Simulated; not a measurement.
**AgBr: stress in a strained cell**

Aim: deform AgBr (equal xx and yy strain of -3 %) and compute stress, forces and field gradients with LAPW, PAW and all-electron datasets made for the crystal.

Program: an electronic-structure code. Level of theory: DFT PBE, scalar-relativistic. These are calculated values, not measurements.

**1. Starting point**

Symmetry: Fm-3m, No. 225, cubic system. Conventional cell: a = 5.772 Å, b = 5.772 Å, c = 5.772 Å, α = 90.00°, β = 90.00°, γ = 90.00°. Around Ag (site symmetry m-3m) lie 6 Br at 2.89 Å. Br (site symmetry m-3m) has 6 Ag at 2.89 Å as nearest neighbours.

As a file:

```
CELL_PARAMETERS angstrom
0.00000 2.88605 2.88605
2.88605 0.00000 2.88605
2.88605 2.88605 0.00000
ATOMIC_POSITIONS crystal
Ag 0.50000 0.50000 0.50000
Br 0.00000 0.00000 0.00000
```

Atoms are numbered in the order of the input: Ag1, Br2.

**2. After the deformation**

Space group Fm-3m before, I4/mmm after.

**3. All-electron LAPW**

input.yaml reads:

```yaml
crystal:
  lattice:
    - [0.0, 2.7994685, 2.88605]
    - [2.7994685, 0.0, 2.88605]
    - [2.7994685, 2.7994685, 0.0]
  atoms:
    - { symbol: Ag, position: [0.5, 0.5, 0.5] }
    - { symbol: Br, position: [0.0, 0.0, 0.0] }
kpoints:
  mp_grid: { grid: [7, 7, 7] }
  band_path:
    path:
      - [0.0, 0.0, 0.0]
      - [0.0, 0.5, 0.5]
      - [0.25, 0.75, 0.5]
      - [0.0, 0.5, 0.0]
      - [0.0, 0.0, 0.0]
      - [0.5, 0.5, 0.0]
      - [0.3676125, 0.6323875, 0.0]
      - [-0.3676125, 0.3676125, 0.0]
      - [0.0, 0.0, 0.0]
    npoints: 5
scf:
  occupations: { method: fermi_dirac, width: 0.03 }
hamiltonian:
  xc: pbe
  pseudopotentials: { kind: all_electron, lapw: { basis_error: 0.0005 } }
output:
  forces: true
  stress: true
  eigenvalues: true
```

Run with:

```
$ dft run input.yaml --threads 1 --pin off --max-ram 3072MiB --backend cpu --events-out ev --progress --plain --runs-dir out
```

Output:

```text
LAPW: plane waves up to 8.060 Å⁻¹, error target 5.0e-4 eV per atom; small_component_spin mean_spin; Br in spheres of 1.328 Å, 25 of its electrons in bands, Dirac shells []; Ag in spheres of 1.472 Å, 19 of its electrons in bands, Dirac shells []
Engine: dft
Pseudopotentials: kind: all_electron
Pseudopotential: Ag, LAPW, valence charge 19, Koelling and Harmon's equation, gaussian nucleus
Pseudopotential: Br, LAPW, valence charge 25, Koelling and Harmon's equation, gaussian nucleus
Functional definition: PBE
  parameter kappa = 0.804
  parameter beta = 0.06672455060314922
  exchange = pbe_x(kappa = kappa, mu = beta*pi^2/3)
  correlation = pbe_c(beta = beta)
Crystal: 2 atoms, lattice volume = 45.236 Å³
Basis set: ecut = 247.51886582061368 eV, 403 PW (Γ), exchange–correlation at level 2
Bands: 27, of which v1, the nominal top of the filled ones, is band 22 counted from 1 (21 counted from 0)
Symmetry: 16 space group operations
Space group: I4/mmm (ITA 139), of the structure as read, at distance tolerance 3.6e-5 Å
k-points: 40 of 343
Non-local potential: Ag, projectors of the file, none
Non-local potential: Br, projectors of the file, none
Initial density: superposition of atomic densities (chi_scale 0.1, normalization cell, long waves kept (reshape's long-wave potential 0.00 eV rms))
Initial wavefunctions: plane waves of lowest kinetic energy (no species holds an atomic orbital)
Functional: x = pbe(κ = 0.804, μ = 0.2195149727645171), c = pbe(β = 0.06672455060314922)
iter 1 solved again at ethr=5.07e-4 eV; its pass at ethr=1.00e-1 eV (dr2=2.23e-1 eV) is discarded
SCF iter   1: F=—  HF=-215582.133498 eV  |F-HF|=—  |Δ(HF+E_count)|=         —  Δρ=1.55e-2  dr2=2.24e-1  ethr=5.07e-4  ⟨swp⟩=2.6  Hψ=6946  notcnv=0
preconditioner: auto → none  [insulator: Δε(μ)=0.551 eV  Ē_g=11.559 eV  σ=0.030 eV  W_gap=1.00  n_scr=14 (ndim 8)  ℏωp=23.4 eV  f_vac=0.074  D(μ)=0.00/eV (n_scr^D=0)  ε∞_Penn≈5.1]
iter 2 solved again at ethr=5.52e-6 eV; its pass at ethr=5.07e-4 eV (dr2=2.43e-3 eV) is discarded
SCF iter   2: F=—  HF=-215582.041917 eV  |F-HF|=—  |Δ(HF+E_count)|=   9.16e-2  Δρ=2.91e-3  dr2=2.43e-3  ethr=5.52e-6  ⟨swp⟩=2.0  Hψ=5575  notcnv=0
SCF iter   3: F=—  HF=-215582.019762 eV  |F-HF|=—  |Δ(HF+E_count)|=   2.22e-2  Δρ=2.55e-3  dr2=4.21e-3  ethr=5.52e-6  ⟨swp⟩=3.0  Hψ=3604  notcnv=0
SCF iter   4: F=—  HF=-215582.019541 eV  |F-HF|=—  |Δ(HF+E_count)|=   2.22e-4  Δρ=8.82e-4  dr2=4.38e-4  ethr=5.52e-6  ⟨swp⟩=2.0  Hψ=3133  notcnv=0
SCF iter   5: F=—  HF=-215582.019694 eV  |F-HF|=—  |Δ(HF+E_count)|=   1.54e-4  Δρ=1.57e-4  dr2=8.04e-6  ethr=9.96e-7  ⟨swp⟩=2.1  Hψ=3146  notcnv=0
SCF iter   6: F=—  HF=-215582.019703 eV  |F-HF|=—  |Δ(HF+E_count)|=   8.85e-6  Δρ=4.03e-5  dr2=7.47e-7  ethr=1.83e-8  ⟨swp⟩=3.0  Hψ=3221  notcnv=0
SCF iter   7: F=-215582.019705 eV  HF=-215582.019704 eV  |F-HF|=1.87e-8  |Δ(HF+E_count)|=   1.20e-6  Δρ=3.88e-6  dr2=7.07e-9  ethr=1.70e-9  ⟨swp⟩=3.0  Hψ=3308  notcnv=0
SCF 1 converged in 7 iterations: F = -215582.019705 eV  dr2 = 7.07e-9
NSCF: frozen V_eff on 41 k-points
SCF converged after 7 iterations
Free energy (F): -215582.019705 eV
Harris-Foulkes:  -215582.019704 eV  (|F-HF|=1.87e-8)
Internal energy: -215582.019704 eV  (E = F + TS)
E sigma→0 (E₀):  -215582.019704 eV
Entropy (-TS):   -0.000000 eV (-0.000 meV/atom)
Fermi energy:    11.308587 eV
--- Per-component energies (eV) ---
  E_band       = -2177.116650
  E_kinetic    = 223958.636271
  E_xc         = -6579.260792
  E_electrostatic = -432961.395183  (all electrons and nuclei)
  E_smearing   = -0.000000  (= −TS)
  E_closure    = 0.000000  (closes the sum)
  E_atoms      = -215577.112466  (free atoms, spherical and without spin; not in F)
  Σ components = -215582.019705   (vs F -215582.019705, Δ=0.00e0)
  Basis errors (estimates in eV, not in F): energy 2.0e-4 per atom: plane waves 1.8e-4 (9.7e-5 summed), levels above the bands 3.1e-156, relativity 2.3e-8, radial functions 1.8e-5, core shells 2.9e-7; eigenvalues (radial functions only) 1.8e-6; not estimated: angular momenta, meshes, grids; target (lapw.basis_error) 5.0e-4; muffin-tin radii Br 1.328 Å, Ag 1.472 Å
--- Forces (eV/Å), atoms counted from 1 ---
  atom   1  Ag    -0.00000000     0.00000000     0.00000000
  atom   2  Br     0.00000000     0.00000000     0.00000000
  max |Σ_I F_I| component: 2.37e-30 eV/Å
--- Stress (GPa, compression-positive) ---
        5.487481       0.000000       0.000000
        0.000000       5.487481      -0.000000
        0.000000      -0.000000       3.889055
  P = ⅓ Tr σ = 4.9547 GPa (49.547 kbar)
--- Band table (eV; the first three rows and the last of 40) ---
  k-point 0: bands = ["-221.1876", "-156.6080", "-156.6080", "-156.5940", "-79.3478", "-49.9055", "-49.9044", "-49.8938", "-49.8938", "-49.8911", "-42.8787", "-42.8787", "-42.8733", "-4.4679", "7.8652", "7.9083", "7.9280", "7.9438", "7.9438", "8.7826", "8.7826", "8.8876", "11.5963", "20.7753", "20.8693", "20.8693", "21.9592"]
  k-point 1: bands = ["-221.1876", "-156.6080", "-156.6080", "-156.5940", "-79.3478", "-49.9055", "-49.9043", "-49.8937", "-49.8937", "-49.8911", "-42.8790", "-42.8787", "-42.8734", "-4.3787", "7.3668", "7.3689", "7.4536", "7.9640", "7.9984", "8.4439", "9.4344", "9.4389", "12.6783", "19.2108", "20.1769", "20.4803", "21.7891"]
  k-point 2: bands = ["-221.1876", "-156.6080", "-156.6080", "-156.5940", "-79.3477", "-49.9055", "-49.9043", "-49.8937", "-49.8937", "-49.8911", "-42.8798", "-42.8788", "-42.8737", "-4.1660", "6.1580", "6.7627", "6.8560", "8.1169", "8.1309", "8.4793", "10.2247", "10.3322", "14.1538", "17.8045", "18.6322", "18.9545", "22.1670"]
  k-point 39: bands = ["-221.1876", "-156.6080", "-156.6080", "-156.5940", "-79.3477", "-49.9054", "-49.9044", "-49.8937", "-49.8937", "-49.8911", "-42.8797", "-42.8794", "-42.8751", "-3.9359", "6.3675", "6.9908", "7.2130", "7.9551", "8.3623", "8.4494", "8.6933", "8.9281", "13.0579", "18.0239", "19.6061", "21.4511", "21.9748"]
```

Wall time 9.7 s (1 thread of Intel Xeon 6975P-C (Granite Rapids), shared host); peak memory 0.37 GiB.

Read from it: pressure 4.95 GPa; gap 0.57 eV, indirect from N to Γ.

**4. PAW on the default files**

input.yaml reads:

```yaml
crystal:
  lattice:
    - [0.0, 2.7994685, 2.88605]
    - [2.7994685, 0.0, 2.88605]
    - [2.7994685, 2.7994685, 0.0]
  atoms:
    - { symbol: Ag, position: [0.5, 0.5, 0.5] }
    - { symbol: Br, position: [0.0, 0.0, 0.0] }
kpoints:
  mp_grid: { grid: [7, 7, 7] }
scf:
  occupations: { method: fermi_dirac, width: 0.03 }
hamiltonian:
  xc: pbe
  pseudopotentials: { kind: paw }
output:
  forces: true
  stress: true
  eigenvalues: true
  efg: { contact_densities: true }
  write_density: true
  write_potential: true
  elf: true
  volumetric_format: npy
```

Run with:

```
$ dft run input.yaml --threads 1 --pin off --max-ram 3072MiB --backend cpu --events-out ev --progress --plain --runs-dir out
```

Output:

```text
Ag: output.efg is read without spin–orbit coupling, which moves field gradients at and beside such atoms by some per cent and up to a factor of two; PAW files take it under magnetization.noncollinear and magnetization.spin_orbit
[... 1 set-up line as earlier in the session ...]
Pseudopotentials: kind: paw
Pseudopotential: Ag, paw, valence charge 19, recommended cutoff 420 eV (normal)
Pseudopotential: Br, paw, valence charge 7, recommended cutoff 420 eV (normal)
[... 5 set-up lines as earlier in the session ...]
Crystal: 2 atoms, lattice volume = 45.236 Å³
Basis set: ecut = 420 eV, 909 PW (Γ), exchange–correlation on 54×54×54 points (8 copies of the dense FFT grid, shifted against one another)
Bands: 17, of which v1, the nominal top of the filled ones, is band 13 counted from 1 (12 counted from 0)
[... 2 set-up lines as earlier in the session ...]
k-points: 40 of 343
Non-local potential: Ag, projectors of the file, l = 0: 3, l = 1: 2, l = 2: 2, l = 3: 1
Non-local potential: Br, projectors of the file, l = 0: 2, l = 1: 2, l = 2: 2
PAW form: soft (Blöchl's): semilocal exchange-correlation on the pseudo side does not see the compensation charge
PAW one-centre angular grid: Ag, 590 points (default); XC on 64 Gauss nodes
PAW one-centre angular grid: Br, 110 points (default); XC on 64 Gauss nodes
Initial density: superposition of atomic densities (neutral atoms: chi_scale 0, normalization atom), corrected by the library's trained network
Initial wavefunctions: pseudopotential atomic-orbital guess
[... 1 set-up line as earlier in the session ...]
SCF iter   1: F=—  HF=-10374.297074 eV  |F-HF|=—  |Δ(HF+E_count)|=         —  Δρ=4.99e-4  dr2=6.85e-5  ethr=1.77e-3  ⟨swp⟩=5.1  Hψ=3373  notcnv=0
preconditioner: auto → none  [insulator: Δε(μ)=0.655 eV  Ē_g=10.824 eV  σ=0.030 eV  W_gap=1.00  n_scr=14 (ndim 8)  ℏωp=23.4 eV  f_vac=0.016  D(μ)=0.00/eV (n_scr^D=0)  ε∞_Penn≈5.7]
SCF iter   2: F=—  HF=-10374.298744 eV  |F-HF|=—  |Δ(HF+E_count)|=   1.67e-3  Δρ=2.78e-4  dr2=1.76e-5  ethr=2.64e-7  ⟨swp⟩=3.1  Hψ=1950  notcnv=0
SCF iter   3: F=—  HF=-10374.298772 eV  |F-HF|=—  |Δ(HF+E_count)|=   2.83e-5  Δρ=2.00e-4  dr2=1.53e-5  ethr=6.77e-8  ⟨swp⟩=2.0  Hψ=1200  notcnv=0
SCF iter   4: F=—  HF=-10374.298769 eV  |F-HF|=—  |Δ(HF+E_count)|=   3.39e-6  Δρ=4.94e-5  dr2=4.24e-7  ethr=5.87e-8  ⟨swp⟩=2.5  Hψ=1058  notcnv=0
SCF iter   5: F=—  HF=-10374.298770 eV  |F-HF|=—  |Δ(HF+E_count)|=   1.41e-6  Δρ=1.88e-5  dr2=1.24e-7  ethr=1.63e-9  ⟨swp⟩=2.0  Hψ=1125  notcnv=0
SCF iter   6: F=-10374.298770 eV  HF=-10374.298770 eV  |F-HF|=4.32e-9  |Δ(HF+E_count)|=   7.86e-8  Δρ=3.19e-6  dr2=3.01e-9  ethr=3.85e-10  ⟨swp⟩=9.1  Hψ=4741  notcnv=0
SCF 1 converged in 6 iterations: F = -10374.298770 eV  dr2 = 3.01e-9
SCF converged after 6 iterations
Free energy (F): -10374.298770 eV
Harris-Foulkes:  -10374.298770 eV  (|F-HF|=4.32e-9)
Internal energy: -10374.298770 eV  (E = F + TS)
E sigma→0 (E₀):  -10374.298770 eV
Entropy (-TS):   -0.000000 eV (-0.000 meV/atom)
Fermi energy:    9.363611 eV
--- Per-component energies (eV) ---
  E_band       = -346.686904
  E_kinetic    = 662.656048
  E_local      = -3260.720070  (includes V_loc(G=0)·N_el)
  E_nonlocal   = 153.878053
  E_hartree    = 1431.175029
  E_xc         = -448.084862
  E_vxc        = -336.809277  (∫ρ·V_xc dr)
  E_paw        = -6151.979445  (= ΣΔE_a)
  E_vpaw       = -428.045277  (= ΣTr[D̂ρ^β])
  E_aug_tail   = 0.000321  (compensation charges beyond the density's cutoff)
  E_ewald      = -2761.223845
  E_smearing   = -0.000000  (= −TS)
  E_closure    = -0.000000  (closes the sum)
  Σ components = -10374.298770   (vs F -10374.298770, Δ=0.00e0)
--- Forces (eV/Å), atoms counted from 1 ---
  atom   1  Ag     0.00000000     0.00000000     0.00000000
  atom   2  Br     0.00000000     0.00000000     0.00000000
  max |Σ_I F_I| component: 1.01e-28 eV/Å
--- Stress (GPa, compression-positive) ---
        5.488922       0.000000       0.000000
        0.000000       5.488922       0.000000
        0.000000       0.000000       3.892354
  P = ⅓ Tr σ = 4.9567 GPa (49.567 kbar)
--- PAW observables at the nuclei: V_zz in 10²¹ V/m², potentials from the cell's mean, atoms counted from 1 ---
  atom   1  Ag V_zz =    +1.552225   η = 0.0000   by run symmetry: allowed
            electrostatic potential = -7476.980467 V   contact ρ = 948356.138877 e/Å³
  atom   2  Br V_zz =    -3.007474   η = 0.0000   by run symmetry: allowed
            electrostatic potential = -4910.706702 V   contact ρ = 293247.374225 e/Å³
--- Band table (eV; the first three rows and the last of 40) ---
  k-point 0: bands = ["-81.2876", "-44.8208", "-44.8208", "-44.8151", "-6.4115", "5.9199", "5.9626", "5.9825", "5.9987", "5.9987", "6.8383", "6.8383", "6.9432", "9.6509", "18.8288", "18.9228", "18.9228"]
  k-point 1: bands = ["-81.2876", "-44.8211", "-44.8209", "-44.8152", "-6.3223", "5.4215", "5.4234", "5.5082", "6.0188", "6.0533", "6.4990", "7.4898", "7.4943", "10.7332", "17.2640", "18.2294", "18.5330"]
  k-point 2: bands = ["-81.2876", "-44.8219", "-44.8210", "-44.8156", "-6.1092", "4.2122", "4.8170", "4.9105", "6.1718", "6.1859", "6.5343", "8.2801", "8.3876", "12.2083", "15.8582", "16.6846", "17.0067"]
  k-point 39: bands = ["-81.2875", "-44.8218", "-44.8215", "-44.8169", "-5.8790", "4.4212", "5.0452", "5.2675", "6.0099", "6.4175", "6.5046", "6.7484", "6.9829", "11.1106", "16.0780", "17.6610", "19.5033"]
```

It took 2.2 s on 1 thread of Intel Xeon 6975P-C (Granite Rapids), shared host; peak memory 0.39 GiB.

Result: pressure 4.96 GPa; gap on the k mesh 0.66 eV (an odd mesh misses the zone boundary); Vzz Ag1 1.55 (η = 0.00), Br2 -3.01 (η = 0.00) (10²¹ V/m²).

The fields are shown in the conventional cell of this run's space group, carried over from its grid by interpolation.

Density in a lattice plane of the grid's cell (edges 3.96 and 5.77 Å, at 0.000 of the third edge), which holds Ag and Br.

Ten even steps from '0' (0.02 e/Å³) to '9' (20.44 e/Å³):
```
0000000000000000
0000000000000000
0000000000000000
0000000000000000
0000000000000000
0000000000000000
0000000000000000
3210000000000012
7631000000000136
9841000000000148
7631000000000136
3210000000000012
0000000000000000
0000000000000000
0000000000000000
0000000000000000
0000000000000000
0000000000000000
0000000000000000
0000000000000000
```
Columns run along the first of these edges and rows up along the second, over one cell in 16 and 20 even steps from the bottom left corner. Atoms in the plane (fractional): Ag at (0.00, 0.50), Br at (0.00, 0.00).

ELF in the same plane.

Values, 12 rows by 8 columns:
```
0.37 0.76 0.79 0.26 0.04 0.26 0.79 0.76
0.86 0.80 0.54 0.11 0.02 0.11 0.54 0.80
0.22 0.19 0.10 0.03 0.01 0.03 0.10 0.19
0.29 0.21 0.11 0.04 0.02 0.04 0.11 0.21
0.63 0.50 0.21 0.07 0.04 0.07 0.21 0.50
0.87 0.62 0.28 0.09 0.05 0.09 0.28 0.62
0.63 0.50 0.21 0.07 0.04 0.07 0.21 0.50
0.29 0.21 0.11 0.04 0.02 0.04 0.11 0.21
0.22 0.19 0.10 0.03 0.01 0.03 0.10 0.19
0.86 0.80 0.54 0.11 0.02 0.11 0.54 0.80
0.37 0.76 0.79 0.26 0.04 0.26 0.79 0.76
0.01 0.38 0.84 0.33 0.05 0.33 0.84 0.38
```
Columns run along the first of these edges and rows up along the second, over one cell in 8 and 12 even steps from the bottom left corner. Atoms in the plane (fractional): Ag at (0.00, 0.50), Br at (0.00, 0.00).

Both are smooth fields of the valence electrons: close to the nuclei they are not physical.

The highest ELF values outside the cores: 0.88 in the shell around Br, 0.9 Å from Br.

(Part 1 of 2 ends here.)
